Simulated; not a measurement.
# C: what a guessed cell relaxes into

The task: take a trial cell of C to zero force and stress.

Method: DFT PBE, scalar-relativistic, plane waves, PAW.

## (1) The starting structure

Symmetry: R-3, No. 148, trigonal system. Conventional cell: a = 6.028 Å, b = 6.028 Å, c = 3.587 Å, α = 90.00°, β = 90.00°, γ = 120.00°. C (site symmetry 3) has 4 C at 1.52 to 1.54 Å as nearest neighbours. C (site symmetry 1) has 4 C at 1.50 to 1.53 Å as nearest neighbours.

As a file:

```xyz
8
Lattice="3.0138 1.7400 1.1957 -3.0138 1.7400 1.1957 0.0000 -3.4800 1.1957" Properties=species:S:1:pos:R:3 pbc="T T T"
C     0.0000    0.0000    2.5629
C     0.0000    0.0000    1.0242
C    -2.0941   -0.5418    1.5290
C     1.5163   -1.5426    1.5290
C     0.5778    2.0844    1.5290
C     2.0941    0.5418    2.0581
C    -1.5163    1.5426    2.0581
C    -0.5778   -2.0844    2.0581
```

A structure generator made this guess: 4-connected net of one element (R-3, No. 148). The dimensions are guesses.

## (2) The guess as it stands, on a coarse mesh

The input, input.yaml:

```yaml
crystal:
  lattice:
    - [3.01375024, 1.73998951, 1.19568618]
    - [-3.01375024, 1.73998951, 1.19568618]
    - [0.0, -3.47997903, 1.19568618]
  atoms:
    - { symbol: C, position: [0.714481, 0.714481, 0.714481] }
    - { symbol: C, position: [0.285519, 0.285519, 0.285519] }
    - { symbol: C, position: [0.02693, 0.72176701, 0.53005302] }
    - { symbol: C, position: [0.53005302, 0.02693, 0.72176701] }
    - { symbol: C, position: [0.72176701, 0.53005302, 0.02693] }
    - { symbol: C, position: [0.97307, 0.27823299, 0.46994698] }
    - { symbol: C, position: [0.46994698, 0.97307, 0.27823299] }
    - { symbol: C, position: [0.27823299, 0.46994698, 0.97307] }
basis:
  ecutwfc: 420
kpoints:
  mp_grid: { grid: [6, 6, 6] }
hamiltonian:
  xc: pbe
scf:
  occupations: { method: gaussian, width: 0.1 }
  lower_state_search: "off"
output:
  forces: true
  stress: true
  eigenvalues: true
```

Started as:

```
$ dft run input.yaml --threads 1 --pin off --max-ram 2560MiB --backend cpu --events-out ev --progress --plain --runs-dir out
```

What it wrote, cut to the lines that bear on the results:

```text
[...]
SCF converged after 6 iterations
Free energy (F): -1997.288967 eV
[...]
E sigma→0 (E₀):  -1997.288967 eV
Fermi energy:    18.557679 eV
[...]
--- Forces (eV/Å), atoms counted from 1 ---
  atom   1  C     -0.00000000     0.00000000    -0.75341901
  atom   2  C      0.00000000    -0.00000000     0.75341901
  atom   3  C      0.36243974    -0.67977405    -2.77175167
  atom   4  C      0.40748173     0.65376905    -2.77175166
  atom   5  C     -0.76992147     0.02600501    -2.77175167
  atom   6  C     -0.36243974     0.67977405     2.77175167
  atom   7  C     -0.40748173    -0.65376905     2.77175166
  atom   8  C      0.76992147    -0.02600501     2.77175167
[...]
--- Stress (GPa, compression-positive) ---
       86.041959       0.000001      -0.000000
       -0.000001      86.041959      -0.000000
       -0.000000      -0.000000      87.138646
  P = ⅓ Tr σ = 86.4075 GPa (864.075 kbar)
--- Band table (eV; the first three rows and the last of 40) ---
  k-point 0: bands = ["-7.0991", "4.3169", "4.3169", "4.8943", "4.8943", "5.1660", "5.2335", "6.1691", "7.2071", "7.2071", "7.3505", "8.4305", "8.4305", "14.1135", "14.1135", "14.8424", "24.6297", "24.9821", "24.9821", "27.6139", "27.7419", "27.7419", "28.3823"]
[...]
```

Run time: 3.8 s. Hardware: 1 thread of Arm Neoverse N1, shared host; peak memory 0.29 GiB.

The probe gives pressure 86.4 GPa, largest force 2.88 eV/Å, gap on this mesh 2.54 eV. A guess like this is first relaxed loosely on the coarse mesh.

[end of part 1 of 3]
